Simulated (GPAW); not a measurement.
Runs of GPAW 26.7.0 on Al3Ag. It takes space group Pm-3m (No. 221, cubic). The conventional cell has a = 4.082 Å, b = 4.082 Å, c = 4.082 Å, α = 90.00°, β = 90.00°, γ = 90.00°. Ag (site symmetry m-3m) is surrounded by 12 Al at 2.89 Å. Al (site symmetry 4/mmm) has 4 Ag at 2.89 Å and 8 Al at 2.89 Å as nearest neighbours. The cell comes from a database or a generator and needn't be the stable form of this composition.

| task | level | cell | optimizer | fmax | max steps | convergence | band path | gap on the mesh (eV) | pressure (GPa) | relaxed volume (Å³/atom) |
| --- | --- | --- | --- | --- | --- | --- | --- | --- | --- | --- |
| relaxation of cell and atoms | PBEsol+D4 | relaxed | BFGS | 0.02 eV/Å | 60 | density=1e-05 forces=0.0001 | - | none | 0.0 | 16.05 |
| relaxation of cell and atoms | PBEsol+D3 | relaxed | BFGS | 0.02 eV/Å | 60 | density=1e-05 forces=0.0001 | - | none | 0.0 | (a) |
| relaxation of cell and atoms | PBEsol | relaxed | BFGS | 0.02 eV/Å | 60 | density=1e-05 forces=0.0001 | - | none | 0.1 | 16.39 |
| band structure | PBEsol | as given | - | - | - | - | GXMGRX,MR | - | -3.0 | - |
| relaxation of cell and atoms | PBEsol+D3(BJ)+ATM | relaxed | BFGS | 0.02 eV/Å | 60 | density=1e-05 forces=0.0001 | - | none | -0.1 | (b) |

Alike in all rows: potentials or basis PAW data sets generated in the run's folder for this functional, pw; no spin polarisation; k mesh 7 × 7 × 7; cutoff (eV) 600; smearing fermi-dirac 0.05 eV.

Problem. Estimate the missing entries.

Solution. (a) 16.02; (b) 15.89.

Caveats: the real-space grid changes only in steps as the cell moves (some runs); pairwise dispersion overbinds metals, which lowers pressure and volume (some runs).

A k mesh can miss the band edges, and the runs leave out spin-orbit coupling on Ag.

A gap of «none» marks a metal or a gap under the smearing width.

Not every run made on this cell is shown here.

Cost: 5 timed runs behind this (inputs of 4 atoms) needed 56 to 75 s of wall time each (median 72 s), on one thread of Arm Neoverse V2. Of these: PBEsol cell relaxation, 56 s; PBEsol band structure, 59 s; PBEsol+D3 cell relaxation, 72 s; PBEsol+D4 cell relaxation, 74 s. The times give a sense of scale, and aren't a controlled comparison. The hosts were shared, so the times are rough.
